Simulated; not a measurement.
# ZrS2: response to uniaxial strain along a, part 2 of 4

How does ZrS2 answer uniaxial strain along a between -3 and +3 %? At each strain the lengths of b and c and the atoms relax, the angles are held, within the symmetry that is left.

DFT r2SCAN, scalar-relativistic, plane waves, PAW.

### 4 Strain +1.0 %

The input, input.yaml:

```yaml
crystal:
  lattice:
    - [3.7279135547, 0.0, 0.0]
    - [-1.8639567774, 3.1885115563, 0.0]
    - [0.0, 0.0, 6.0810748954]
  atoms:
    - { symbol: Zr, position: [0.0, 0.0, 0.0] }
    - { symbol: S, position: [0.6666666667, 0.3333333333, 0.764331829] }
    - { symbol: S, position: [0.3333333333, 0.6666666667, 0.235668171] }
basis:
  ecutwfc: 500
kpoints:
  mp_grid: { grid: [12, 12, 6] }
hamiltonian:
  xc: r2scan
scf:
  occupations: { method: gaussian, width: 0.02 }
output:
  forces: true
  stress: true
  eigenvalues: true
relax:
  adjacent_minimum: "off"
  f_tol: 0.008
  max_steps: 40
  cell: { stress_tol: 0.015, fix: [a, angles] }
```

Command:

```console
$ dft run input.yaml --threads 1 --pin off --max-ram 2560MiB --backend cpu --events-out ev --progress --plain --runs-dir out
```

What it wrote:

```text
Warning: crystal.symmetry: narrowed to the stabiliser of the fixed cell quantities (relax.cell.fix) — unitary ops 4 → 2. The narrowing is safe, since a smaller group never makes results wrong: the run goes on under it, on as many k-points as the starting group would need, or more. Excluded: 2 operations that would move a fixed cell quantity at a test strain (relax.cell.fix fixes a, alpha, beta, gamma). The cell can leave their symmetry as it relaxes.
Warning: RAYON_NUM_THREADS=1 ignored (pool sized by the plan → 1); use --threads N
Engine: dft, x86_64-unknown-linux-gnu
Pseudopotentials: kind: paw
Pseudopotential: Zr, paw, valence charge 12, recommended cutoff 500 eV (meta_gga), Zr.paw
Pseudopotential: S, paw, valence charge 6, recommended cutoff 500 eV (meta_gga), S.paw
Functional definition: r2SCAN
  parameter k0 = 0.174
  parameter k1 = 0.065
  parameter a1 = 4.9479
  exchange = r2scan_x(k0 = k0, k1 = k1, a1 = a1)
  correlation = r2scan_c
Crystal: 3 atoms, lattice volume = 72.283 Å³
Basis set: ecut = 500 eV, 1811 PW (Γ), exchange–correlation on 120×108×180 points (64 copies of the dense FFT grid, shifted against one another)
Bands: 16, of which v1, the nominal top of the filled ones, is band 12 counted from 1 (11 counted from 0)
Symmetry: 2 space group operations
k-points: 436 of 864
Non-local potential: Zr, projectors of the file, l = 0: 3, l = 1: 2, l = 2: 2, l = 3: 2
Non-local potential: S, projectors of the file, l = 0: 2, l = 1: 2, l = 2: 2
PAW form: soft (Blöchl's): semilocal exchange-correlation on the pseudo side does not see the compensation charge
PAW frozen core: Zr, regenerated for the run's functional (the file was generated under x = pbe(κ = 0.804, μ = 0.2195149727645171), c = pbe(β = 0.06672455060314922))
PAW frozen core: S, regenerated for the run's functional (the file was generated under x = pbe(κ = 0.804, μ = 0.2195149727645171), c = pbe(β = 0.06672455060314922))
PAW one-centre angular grid: Zr, 590 points (default); XC on 160 Gauss nodes
PAW one-centre angular grid: S, 302 points (default); XC on 160 Gauss nodes
Initial density: superposition of atomic densities (neutral atoms: chi_scale 0, normalization atom), corrected by the library's trained network
Initial wavefunctions: pseudopotential atomic-orbital guess
Functional: x = r2scan, c = r2scan; τ floored in thin density (d = 2e-4 eV/Å³)
SCF iter   1: F=—  HF=-6012.024566 eV  |F-HF|=—  |Δ(HF+E_count)|=         —  Δρ=7.28e-3  dr2=7.80e-2  dr2_τ=3.44e-2  ethr=1.77e-3  ⟨swp⟩=6.0  Hψ=40278  notcnv=0
preconditioner: auto → Resta (q_TF=auto, 2.270 Å⁻¹)  ε∞=5.4  [insulator: Δε(μ)=1.485 eV  Ē_g=8.369 eV  σ=0.020 eV  W_gap=1.00  n_scr=22 (ndim 8)  ℏωp=17.5 eV  f_vac=0.033  D(μ)=0.00/eV (n_scr^D=0)  ε∞_Penn≈5.4]
SCF iter   2: F=—  HF=-6012.043748 eV  |F-HF|=—  |Δ(HF+E_count)|=   1.92e-2  Δρ=3.44e-3  dr2=8.45e-3  dr2_τ=1.39e-3  ethr=3.25e-4  ⟨swp⟩=3.0  Hψ=17399  notcnv=0
SCF iter   3: F=—  HF=-6012.043454 eV  |F-HF|=—  |Δ(HF+E_count)|=   2.94e-4  Δρ=1.20e-3  dr2=8.42e-4  dr2_τ=4.29e-5  ethr=3.52e-5  ⟨swp⟩=2.4  Hψ=11702  notcnv=0
SCF iter   4: F=—  HF=-6012.043544 eV  |F-HF|=—  |Δ(HF+E_count)|=   8.97e-5  Δρ=1.60e-4  dr2=2.83e-5  dr2_τ=1.81e-6  ethr=3.51e-6  ⟨swp⟩=2.7  Hψ=11042  notcnv=0
SCF iter   5: F=—  HF=-6012.043558 eV  |F-HF|=—  |Δ(HF+E_count)|=   1.40e-5  Δρ=4.13e-5  dr2=1.54e-6  dr2_τ=5.91e-8  ethr=1.18e-7  ⟨swp⟩=2.5  Hψ=11032  notcnv=0
SCF iter   6: F=-6012.043558 eV  HF=-6012.043558 eV  |F-HF|=9.15e-9  |Δ(HF+E_count)|=   8.44e-7  Δρ=7.79e-6  dr2=7.64e-8  dr2_τ=4.49e-9  ethr=4.17e-10  ⟨swp⟩=3.9  Hψ=29825  notcnv=0
the search or the solves at the SCF's close seem to have found levels that the self-consistency loop had missed (the run counts 1). By its estimate they hold under 1e-12 electrons; where the run keeps them, the occupations were computed again with them
SCF 1 converged in 6 iterations: F = -6012.043558 eV  dr2 = 7.64e-8
relax step   1: F+E_penalty+E_count = -6012.04355839 eV  Δ(F+E_penalty+E_count) = +0.000e0 eV  max|allowed force component| = 4.048e-2 eV/Å  Δτ_max = 0.0000 Å  P = -0.524 GPa  Ω = 72.283 Å³  fix = [a, alpha, beta, gamma]  reactions: a -1.429 GPa; alpha -0.311, beta -0.157, gamma -0.013 GPa/rad  (6 SCF iters, dr2 threshold 1.00e-7 eV, accepted)
Crystal: 3 atoms, lattice volume = 72.398 Å³
Initial density: handed on by an earlier stage of this run
Initial wavefunctions: those handed on with the density
iter 1 solved again at ethr=1.24e-6 eV; its pass at ethr=3.10e-3 eV (dr2=2.98e-4 eV) is discarded
SCF iter   1: F=—  HF=-6012.043256 eV  |F-HF|=—  |Δ(HF+E_count)|=         —  Δρ=5.90e-4  dr2=3.14e-4  dr2_τ=1.02e-3  ethr=1.24e-6  ⟨swp⟩=2.1  Hψ=48034  notcnv=0
preconditioner: auto → Resta (q_TF=auto, 2.270 Å⁻¹)  ε∞=5.5  [insulator: Δε(μ)=1.390 eV  Ē_g=8.228 eV  σ=0.020 eV  W_gap=1.00  n_scr=22 (ndim 8)  ℏωp=17.5 eV  f_vac=0.037  D(μ)=0.00/eV (n_scr^D=0)  ε∞_Penn≈5.5]
SCF iter   2: F=—  HF=-6012.043591 eV  |F-HF|=—  |Δ(HF+E_count)|=   3.35e-4  Δρ=3.29e-4  dr2=9.39e-5  dr2_τ=1.83e-6  ethr=1.24e-6  ⟨swp⟩=2.0  Hψ=12197  notcnv=0
SCF iter   3: F=—  HF=-6012.043580 eV  |F-HF|=—  |Δ(HF+E_count)|=   1.16e-5  Δρ=6.35e-5  dr2=3.04e-6  dr2_τ=2.65e-7  ethr=3.91e-7  ⟨swp⟩=2.5  Hψ=11023  notcnv=0
SCF iter   4: F=—  HF=-6012.043583 eV  |F-HF|=—  |Δ(HF+E_count)|=   3.14e-6  Δρ=2.69e-5  dr2=5.39e-7  dr2_τ=1.41e-8  ethr=1.26e-8  ⟨swp⟩=2.1  Hψ=10403  notcnv=0
SCF iter   5: F=-6012.043583 eV  HF=-6012.043583 eV  |F-HF|=1.20e-8  |Δ(HF+E_count)|=   3.90e-7  Δρ=4.39e-6  dr2=1.50e-8  dr2_τ=1.20e-9  ethr=4.27e-10  ⟨swp⟩=6.0  Hψ=33897  notcnv=0
SCF 2 converged in 5 iterations: F = -6012.043583 eV  dr2 = 1.50e-8
relax step   2: F+E_penalty+E_count = -6012.04358330 eV  Δ(F+E_penalty+E_count) = -2.491e-5 eV  max|allowed force component| = 5.324e-2 eV/Å  Δτ_max = 0.0118 Å  P = -0.186 GPa  Ω = 72.398 Å³  energy of the carried Pulay correction = -2.555e-5 eV  fix = [a, alpha, beta, gamma]  reactions: a -0.991 GPa; alpha +0.100, beta +0.043, gamma -0.073 GPa/rad  (5 SCF iters, dr2 threshold 1.02e-7 eV, accepted)
Crystal: 3 atoms, lattice volume = 72.358 Å³
iter 1 solved again at ethr=1.95e-7 eV; its pass at ethr=3.10e-3 eV (dr2=4.67e-5 eV) is discarded
SCF iter   1: F=—  HF=-6012.043846 eV  |F-HF|=—  |Δ(HF+E_count)|=         —  Δρ=2.37e-4  dr2=4.74e-5  dr2_τ=2.10e-4  ethr=1.95e-7  ⟨swp⟩=2.9  Hψ=51602  notcnv=0
preconditioner: auto → Resta (q_TF=auto, 2.270 Å⁻¹)  ε∞=5.5  [insulator: Δε(μ)=1.379 eV  Ē_g=8.222 eV  σ=0.020 eV  W_gap=1.00  n_scr=22 (ndim 8)  ℏωp=17.5 eV  f_vac=0.034  D(μ)=0.00/eV (n_scr^D=0)  ε∞_Penn≈5.5]
SCF iter   2: F=—  HF=-6012.043875 eV  |F-HF|=—  |Δ(HF+E_count)|=   2.93e-5  Δρ=1.29e-4  dr2=1.37e-5  dr2_τ=3.12e-7  ethr=1.95e-7  ⟨swp⟩=2.0  Hψ=10696  notcnv=0
SCF iter   3: F=—  HF=-6012.043874 eV  |F-HF|=—  |Δ(HF+E_count)|=   1.25e-6  Δρ=3.14e-5  dr2=8.32e-7  dr2_τ=1.33e-7  ethr=5.71e-8  ⟨swp⟩=2.2  Hψ=10495  notcnv=0
SCF iter   4: F=-6012.043874 eV  HF=-6012.043874 eV  |F-HF|=4.29e-8  |Δ(HF+E_count)|=   4.27e-7  Δρ=1.24e-5  dr2=1.34e-7  dr2_τ=3.22e-9  ethr=1.10e-9  ⟨swp⟩=6.0  Hψ=33561  notcnv=0
SCF 3 converged in 4 iterations: F = -6012.043874 eV  dr2 = 1.34e-7
relax step   3: F+E_penalty+E_count = -6012.04387412 eV  Δ(F+E_penalty+E_count) = -2.908e-4 eV  max|allowed force component| = 1.319e-3 eV/Å  Δτ_max = 0.0054 Å  P = -0.394 GPa  Ω = 72.358 Å³  energy of the carried Pulay correction = -1.660e-5 eV  fix = [a, alpha, beta, gamma]  reactions: a -1.229 GPa; alpha -0.024, beta -0.012, gamma -0.026 GPa/rad  (4 SCF iters, dr2 threshold 2.64e-7 eV, accepted)
Crystal: 3 atoms, lattice volume = 72.387 Å³
iter 1 solved again at ethr=1.07e-8 eV; its pass at ethr=3.10e-3 eV (dr2=2.56e-6 eV) is discarded
SCF iter   1: F=—  HF=-6012.043866 eV  |F-HF|=—  |Δ(HF+E_count)|=         —  Δρ=3.64e-5  dr2=2.41e-6  dr2_τ=2.88e-6  ethr=1.07e-8  ⟨swp⟩=2.0  Hψ=48555  notcnv=0
preconditioner: auto → Resta (q_TF=auto, 2.270 Å⁻¹)  ε∞=5.5  [insulator: Δε(μ)=1.381 eV  Ē_g=8.220 eV  σ=0.020 eV  W_gap=1.00  n_scr=22 (ndim 8)  ℏωp=17.5 eV  f_vac=0.035  D(μ)=0.00/eV (n_scr^D=0)  ε∞_Penn≈5.5]
SCF iter   2: F=—  HF=-6012.043870 eV  |F-HF|=—  |Δ(HF+E_count)|=   4.10e-6  Δρ=1.84e-5  dr2=2.73e-7  dr2_τ=3.06e-8  ethr=1.01e-8  ⟨swp⟩=2.0  Hψ=10384  notcnv=0
SCF iter   3: F=—  HF=-6012.043870 eV  |F-HF|=—  |Δ(HF+E_count)|=   1.04e-8  Δρ=7.34e-6  dr2=5.25e-8  dr2_τ=3.86e-9  ethr=1.14e-9  ⟨swp⟩=2.0  Hψ=9688  notcnv=0
SCF iter   4: F=—  HF=-6012.043870 eV  |F-HF|=—  |Δ(HF+E_count)|=   8.37e-9  Δρ=2.02e-6  dr2=4.04e-9  dr2_τ=9.75e-11  ethr=2.19e-10  ⟨swp⟩=2.0  Hψ=9682  notcnv=0
SCF iter   5: F=-6012.043870 eV  HF=-6012.043870 eV  |F-HF|=1.17e-10  |Δ(HF+E_count)|=   1.91e-9  Δρ=3.73e-7  dr2=1.14e-10  dr2_τ=9.50e-12  ethr=1.18e-11  ⟨swp⟩=4.1  Hψ=24448  notcnv=0
SCF 4 converged in 5 iterations: F = -6012.043870 eV  dr2 = 1.14e-10
relax step   4: F+E_penalty+E_count = -6012.04386996 eV  Δ(F+E_penalty+E_count) = +4.157e-6 eV  max|allowed force component| = 4.939e-4 eV/Å  Δτ_max = 0.0004 Å  P = -0.410 GPa  Ω = 72.387 Å³  energy of the carried Pulay correction = -2.314e-5 eV  fix = [a, alpha, beta, gamma]  reactions: a -1.239 GPa; alpha -0.022, beta -0.012, gamma -0.022 GPa/rad  (5 SCF iters, dr2 threshold 2.82e-9 eV, accepted)
Initial wavefunctions: pseudopotential atomic-orbital guess (no wavefunctions were taken with the density)
iter 1 solved again at ethr=1.20e-7 eV; its pass at ethr=3.10e-3 eV (dr2=2.89e-5 eV) is discarded
SCF iter   1: F=—  HF=-6012.043892 eV  |F-HF|=—  |Δ(HF+E_count)|=         —  Δρ=5.14e-6  dr2=8.32e-10  dr2_τ=4.73e-9  ethr=1.20e-7  ⟨swp⟩=3.1  Hψ=59999  notcnv=0
eigensolver tolerance schedule: the retry pair's looser diagonalisation over-reported the residual by 34668.96 of it (diagonalisation noise at an unbounded share of the residual, at the tolerance the schedule requests for it); recorded, not acted on — ethr = c·dr2/N_el stays at c = 1.0e-1
preconditioner: auto → Resta (q_TF=auto, 2.270 Å⁻¹)  ε∞=5.5  [insulator: Δε(μ)=1.380 eV  Ē_g=8.220 eV  σ=0.020 eV  W_gap=1.00  n_scr=22 (ndim 8)  ℏωp=17.5 eV  f_vac=0.035  D(μ)=0.00/eV (n_scr^D=0)  ε∞_Penn≈5.5]
SCF iter   2: F=—  HF=-6012.043892 eV  |F-HF|=—  |Δ(HF+E_count)|=   2.04e-7  Δρ=2.72e-6  dr2=2.81e-10  dr2_τ=1.66e-9  ethr=3.47e-12  ⟨swp⟩=3.2  Hψ=17257  notcnv=0
SCF iter   3: F=—  HF=-6012.043892 eV  |F-HF|=—  |Δ(HF+E_count)|=   1.91e-8  Δρ=2.32e-7  dr2=6.79e-11  dr2_τ=1.36e-11  ethr=1.17e-12  ⟨swp⟩=2.0  Hψ=11377  notcnv=0
SCF iter   4: F=—  HF=-6012.043892 eV  |F-HF|=—  |Δ(HF+E_count)|=  4.91e-11  Δρ=1.30e-7  dr2=8.99e-12  dr2_τ=2.53e-12  ethr=1.00e-12  ⟨swp⟩=1.0  Hψ=6976  notcnv=0
SCF iter   5: F=—  HF=-6012.043892 eV  |F-HF|=—  |Δ(HF+E_count)|=  1.09e-11  Δρ=6.58e-8  dr2=3.06e-12  dr2_τ=5.15e-13  ethr=1.00e-12  ⟨swp⟩=5.9  Hψ=29227  notcnv=0
SCF iter   6: F=-6012.043892 eV  HF=-6012.043892 eV  |F-HF|=0.00e0  |Δ(HF+E_count)|=  7.28e-12  Δρ=1.37e-8  dr2=1.30e-13  dr2_τ=9.38e-15  ethr=1.00e-12  ⟨swp⟩=5.0  Hψ=27075  notcnv=0
SCF 5 converged in 6 iterations: F = -6012.043892 eV  dr2 = 1.30e-13
relax step   5: F+E_penalty+E_count = -6012.04389188 eV  Δ(F+E_penalty+E_count) = -2.191e-5 eV  max|allowed force component| = 4.949e-4 eV/Å  Δτ_max = 0.0000 Å  P = -0.410 GPa  Ω = 72.387 Å³  fix = [a, alpha, beta, gamma]  reactions: a -1.239 GPa; alpha -0.022, beta -0.012, gamma -0.022 GPa/rad  stress off target by 8.03e-3 GPa on what of the cell is left free  SCF on the basis re-selected at this cell (its energy is not comparable with the rows above)  (6 SCF iters)
basis re-selected at this cell: Δ(F+E_penalty+E_count) = -2.191e-5 eV, ΔP = +0.000 GPa vs the last step (what re-selecting the basis moved, of the pressure what is left beyond the Pulay correction that the steps carried, after the strain that the cell walked since its last selection, with what the two solves' SCF thresholds leave and, on support functions, any second-order correction that the steps lacked; it is no measure of the basis error at this ecutwfc). This SCF's stress stands 8.03e-3 GPa from its target on what of the cell is left free (relax.cell.stress_tol is 1.50e-2 GPa) and its largest allowed force component is 4.95e-4 eV/Å (relax.f_tol is 8.00e-3 eV/Å): within both
SCF converged after 6 iterations
Free energy (F): -6012.043892 eV
Harris-Foulkes:  -6012.043892 eV  (|F-HF|=0.00e0)
Internal energy: -6012.043892 eV  (E = F + TS)
E sigma→0 (E₀):  -6012.043892 eV
Fermi energy:    6.702181 eV
--- Per-component energies (eV) ---
  E_band       = -200.616190
  E_kinetic    = 544.556216
  E_local      = -1407.776286  (includes V_loc(G=0)·N_el)
  E_nonlocal   = 133.451153
  E_hartree    = 499.185729
  E_xc         = -339.965422
  E_vxc        = -400.780105  (∫ρ·V_xc dr)
  E_paw        = -4188.941534  (= ΣΔE_a)
  E_vpaw       = -89.671132  (= ΣTr[D̂ρ^β])
  E_aug_tail   = 0.000011  (compensation charges beyond the density's cutoff)
  E_vtau       = 21.232497  (kinetic-family band-sum trace: ∫τ·v_τ [+ j·A + Jᵃ·Aᵃ] dr)
  E_ewald      = -1252.169484
  E_core_change = -0.384275  (= ΣΔE_core)
  E_smearing   = -0.000000  (= −TS)
  E_closure    = 0.000000  (closes the sum)
  Σ components = -6012.043892   (vs F -6012.043892, Δ=0.00e0)
--- Forces (eV/Å), atoms counted from 1 ---
  atom   1  Zr     0.00000000     0.00000000     0.00000000
  atom   2  S     -0.00024820    -0.00049493    -0.00021266
  atom   3  S      0.00024820     0.00049493     0.00021266
  max |Σ_I F_I| component: 0.00e0 eV/Å
--- Stress (GPa, compression-positive) ---
       -1.248914       0.016262       0.001141
        0.016262       0.011368       0.019251
        0.001141       0.019251       0.008026
  P = ⅓ Tr σ = -0.4098 GPa (-4.098 kbar)
--- Band table (eV; the first three rows and the last of 436) ---
  k-point 0: bands = ["-44.6507", "-21.9920", "-21.8478", "-21.8446", "-7.0639", "-5.6340", "1.8081", "3.0854", "3.1512", "5.8636", "5.9230", "5.9512", "7.8757", "7.9568", "8.8576", "11.3735"]
  k-point 1: bands = ["-44.6507", "-21.9922", "-21.8478", "-21.8446", "-7.0273", "-5.6941", "1.9751", "3.0915", "3.1574", "5.5977", "5.8418", "5.9054", "7.8697", "7.9514", "8.9756", "11.4369"]
  k-point 2: bands = ["-44.6507", "-21.9924", "-21.8478", "-21.8446", "-6.9436", "-5.8233", "2.3905", "3.1038", "3.1702", "4.8941", "5.7987", "5.8606", "7.8576", "7.9402", "9.1330", "11.5689"]
  k-point 435: bands = ["-44.6335", "-22.0921", "-21.9361", "-21.8968", "-6.1707", "-5.5871", "1.6112", "2.9200", "3.3920", "3.8136", "4.9939", "5.1861", "7.3922", "9.5605", "9.8631", "11.6590"]
--- Relaxed structure (4 steps of the walk, 4 accepted, 1 SCFs on fresh bases) ---
  F+E_penalty+E_count = -6012.04389188 eV   max|allowed force component| = 4.949e-4 eV/Å   (the final SCF, on the basis selected at the relaxed cell)
  cell:  # Å, volume = 72.3874 Å³
    - [3.7279135105059367, -0.0005740237942874748, -3.752741344158256e-112]
    - [-1.8644477220260078, 3.19047883389905, 6.68213535306304e-112]
    - [-6.121574666984141e-112, 9.16547249039626e-112, 6.086680059528384]
  atoms:
    - { symbol: Zr, position: [0.0, 0.0, 0.0] }
    - { symbol: S, position: [0.6659103852166607, 0.33173469387719895, 0.7650997165543632] }
    - { symbol: S, position: [0.3340896147833392, 0.6682653061228009, 0.2349002834456368] }
```

Run time: 9.3 min. Hardware: 1 thread of Intel Xeon at 2.50GHz (Skylake/Cascade Lake), shared host; peak memory 0.99 GiB.

The steps of the relaxation:

| step | energy from step 1 (eV/cell) | largest force component (eV/Å) | pressure (GPa) | volume (Å³) |
| --- | --- | --- | --- | --- |
| 1 | 0.0000 | 0.0405 | -0.52 | 72.28 |
| 2 | 0.0000 | 0.0532 | -0.19 | 72.40 |
| 3 | -0.0003 | 0.0013 | -0.39 | 72.36 |
| 4 | -0.0003 | 0.0005 | -0.41 | 72.39 |
| 5 | -0.0003 | 0.0005 | -0.41 | 72.39 |

Step 1 is the start. Step 5 repeats the geometry before it on a plane-wave basis chosen anew for that cell, so its energy need not be comparable with the rows above.

Lengths and angles in the start's conventional setting:

|  | before | after | change |
| --- | --- | --- | --- |
| a (Å) | 6.377 | 6.380 | +0.1 % |
| b (Å) | 3.728 | 3.728 | 0.0 % |
| c (Å) | 6.081 | 6.087 | +0.1 % |
| γ (°) | 90.00 | 90.02 | 0.0 % |
| volume (Å³/atom) | 24.09 | 24.13 | +0.1 % |
| shortest distance (Å) | 2.564 | 2.567 | +0.1 % |
| space group (0.01 Å) | C2/m | C2/m | same |

### 5 Seeking the band edges at +1.0 %

The input, input.yaml:

```yaml
crystal:
  lattice:
    - [3.7279135105, -0.0005740238, 0.0]
    - [-1.864447722, 3.1904788339, 0.0]
    - [0.0, 0.0, 6.0866800595]
  atoms:
    - { symbol: Zr, position: [0.0, 0.0, 0.0] }
    - { symbol: S, position: [0.6659103852, 0.3317346939, 0.7650997166] }
    - { symbol: S, position: [0.3340896148, 0.6682653061, 0.2349002834] }
basis:
  ecutwfc: 500
kpoints:
  mp_grid: { grid: [12, 12, 6] }
  band_path: { path: [VBM, CBM], npoints: 2 }
hamiltonian:
  xc: r2scan
scf:
  occupations: { method: gaussian, width: 0.02 }
output:
  forces: true
  stress: true
  eigenvalues: true
checkpoint:
  read: start.run
  write: ck
  compress: false
  write_wavefunctions: false
  write_every: 100000
```

Command:

```console
$ dft run input.yaml --threads 1 --pin off --max-ram 2560MiB --backend cpu --events-out ev --progress --plain --runs-dir out
```

What it wrote, shortened:

```text
[...]
SCF converged after 2 iterations
Free energy (F): -6012.043892 eV
[...]
E sigma→0 (E₀):  -6012.043892 eV
Fermi energy:    6.702181 eV
[...]
--- Forces (eV/Å), atoms counted from 1 ---
  atom   1  Zr     0.00000000     0.00000000     0.00000000
  atom   2  S     -0.00024823    -0.00049489    -0.00021455
  atom   3  S      0.00024823     0.00049489     0.00021455
[...]
--- Stress (GPa, compression-positive) ---
       -1.248932       0.016262       0.001141
        0.016262       0.011350       0.019251
        0.001141       0.019251       0.008020
  P = ⅓ Tr σ = -0.4099 GPa (-4.099 kbar)
--- Band table (eV; the first three rows and the last of 436) ---
  k-point 0: bands = ["-44.6507", "-21.9920", "-21.8478", "-21.8446", "-7.0639", "-5.6340", "1.8081", "3.0854", "3.1512", "5.8636", "5.9230", "5.9512", "7.8757", "7.9568", "8.8576", "11.3735"]
[...]
```

Wall time 2.5 min (1 thread of Intel Xeon at 2.50GHz (Skylake/Cascade Lake), shared host); peak memory 0.92 GiB.

Valence top (0.021, 0.115, 0.005), conduction bottom (0.500, 0.500, 0.500) in fractional k; the gap is 1.374 eV.

### 6 The cell strained by -2.0 %

The input, input.yaml:

```yaml
crystal:
  lattice:
    - [3.6171834491, 0.0, 0.0]
    - [-1.8085917246, 3.2124853274, 0.0]
    - [0.0, 0.0, 6.126797263]
  atoms:
    - { symbol: Zr, position: [0.0, 0.0, 0.0] }
    - { symbol: S, position: [0.6674509023, 0.3349856999, 0.763723212] }
    - { symbol: S, position: [0.3325490977, 0.6650143001, 0.236276788] }
basis:
  ecutwfc: 500
kpoints:
  mp_grid: { grid: [12, 12, 6] }
hamiltonian:
  xc: r2scan
scf:
  occupations: { method: gaussian, width: 0.02 }
output:
  forces: true
  stress: true
  eigenvalues: true
relax:
  adjacent_minimum: "off"
  f_tol: 0.008
  max_steps: 40
  cell: { stress_tol: 0.015, fix: [a, angles] }
```

Command:

```console
$ dft run input.yaml --threads 1 --pin off --max-ram 2560MiB --backend cpu --events-out ev --progress --plain --runs-dir out
```

What it wrote, shortened:

```text
Warning: RAYON_NUM_THREADS=1 ignored (pool sized by the plan → 1); use --threads N
[...]
Pseudopotentials: kind: paw
Pseudopotential: Zr, paw, valence charge 12, recommended cutoff 500 eV (meta_gga), Zr.paw
Pseudopotential: S, paw, valence charge 6, recommended cutoff 500 eV (meta_gga), S.paw
Functional definition: r2SCAN
[...]
Crystal: 3 atoms, lattice volume = 71.194 Å³
[...]
  cell:  # Å, volume = 71.0658 Å³
    - [3.6171832900155576, 0.0010727886716802666, 4.667960470384071e-115]
    - [-1.8076388822477998, 3.208566475939206, -1.6122360991011968e-114]
    - [7.906606849275854e-115, -2.6296964768999028e-114, 6.122184119355853]
  atoms:
    - { symbol: Zr, position: [0.0, 0.0, 0.0] }
    - { symbol: S, position: [0.6682757122752314, 0.3367326127494327, 0.7630855554977753] }
    - { symbol: S, position: [0.33172428772476886, 0.6632673872505673, 0.2369144445022248] }
```

Wall time 7.2 min (1 thread of Intel Xeon at 2.50GHz (Skylake/Cascade Lake), shared host); peak memory 0.98 GiB.

The steps of the relaxation:

| step | E - E(step 1) (eV/cell) | largest force component (eV/Å) | pressure (GPa) | volume (Å³) |
| --- | --- | --- | --- | --- |
| 1 | 0.0000 | 0.0443 | 0.95 | 71.19 |
| 2 | -0.0002 | 0.0395 | 0.75 | 71.01 |
| 3 | -0.0004 | 0.0012 | 0.89 | 71.07 |
| 4 | -0.0004 | 0.0012 | 0.89 | 71.07 |

Step 1 is the start. Step 4 repeats the geometry before it on a plane-wave basis chosen anew for that cell, so its energy need not be comparable with the rows above.

Lengths and angles in the start's conventional setting:

|  | before | after | change |
| --- | --- | --- | --- |
| a (Å) | 6.425 | 6.418 | -0.1 % |
| b (Å) | 3.617 | 3.617 | 0.0 % |
| c (Å) | 6.127 | 6.122 | -0.1 % |
| γ (°) | 90.00 | 90.03 | 0.0 % |
| volume (Å³/atom) | 23.73 | 23.69 | -0.2 % |
| shortest distance (Å) | 2.554 | 2.558 | +0.1 % |
| space group (0.01 Å) | C2/m | C2/m | same |

[end of part 2 of 4]
